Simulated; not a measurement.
Input of a run:

Contents of input.yaml:

```yaml
crystal:
  lattice:
    - [1.77062086, 1.0222684302, 7.1080330971]
    - [-1.77062086, 1.0222684302, 7.1080330971]
    - [0.0, -2.0445368603, 7.1080330971]
  atoms:
    - { symbol: Au, position: [0.0, 0.0, 0.0] }
    - { symbol: Cr, position: [0.5, 0.5, 0.5], spin: 3.0 }
    - { symbol: S, position: [0.10768154, 0.10768154, 0.10768154] }
    - { symbol: S, position: [0.89231846, 0.89231846, 0.89231846] }
hamiltonian:
  xc: pbe
  pseudopotentials: { kind: paw }
magnetization:
  spin_polarized: true
kpoints:
  mp_grid: { grid: [9, 9, 9] }
scf:
  occupations: { method: gaussian, width: 0.018 }
output:
  forces: true
  stress: true
  eigenvalues: true
  write_density: true
  write_potential: true
  elf: true
  volumetric_format: npy
```

Potentials or basis: built-in PAW.

Launch:

```sh
$ dft run input.yaml --threads 2 --pin off --max-ram 5632MiB --backend cpu --events-out ev --progress --plain --runs-dir out
```

Question: Estimate the net moment.

Answer: 3.00 μB per cell.

Question: Estimate the site moments.

Answer: Au -0.00; Cr +2.66; S -0.04 μB.

Question: Estimate the absolute moment.

Answer: 3.26 μB per cell.

Forces in eV/Å, atoms in the order of the input:
```
Au   0.000  0.000  0.000
Cr   0.000  0.000  0.000
S    0.000  0.000  0.253
S    0.000  0.000 -0.253
```

Caveat: odd divisions of the mesh miss points on the zone boundary, where band edges often lie, so the gap on the mesh can be too wide; spin-orbit coupling is left out, which moves the levels of the heavy elements; a cell with one magnetic atom can't hold antiferromagnetic order, which such compounds often take.

Cost: the PBE single point behind this (4 atoms in its input) took 11 s of wall time on 2 threads of Intel Xeon Platinum 8488C (Sapphire Rapids), with a peak memory of 0.64 GiB. The host was shared, so the time is rough. The program was a development build.
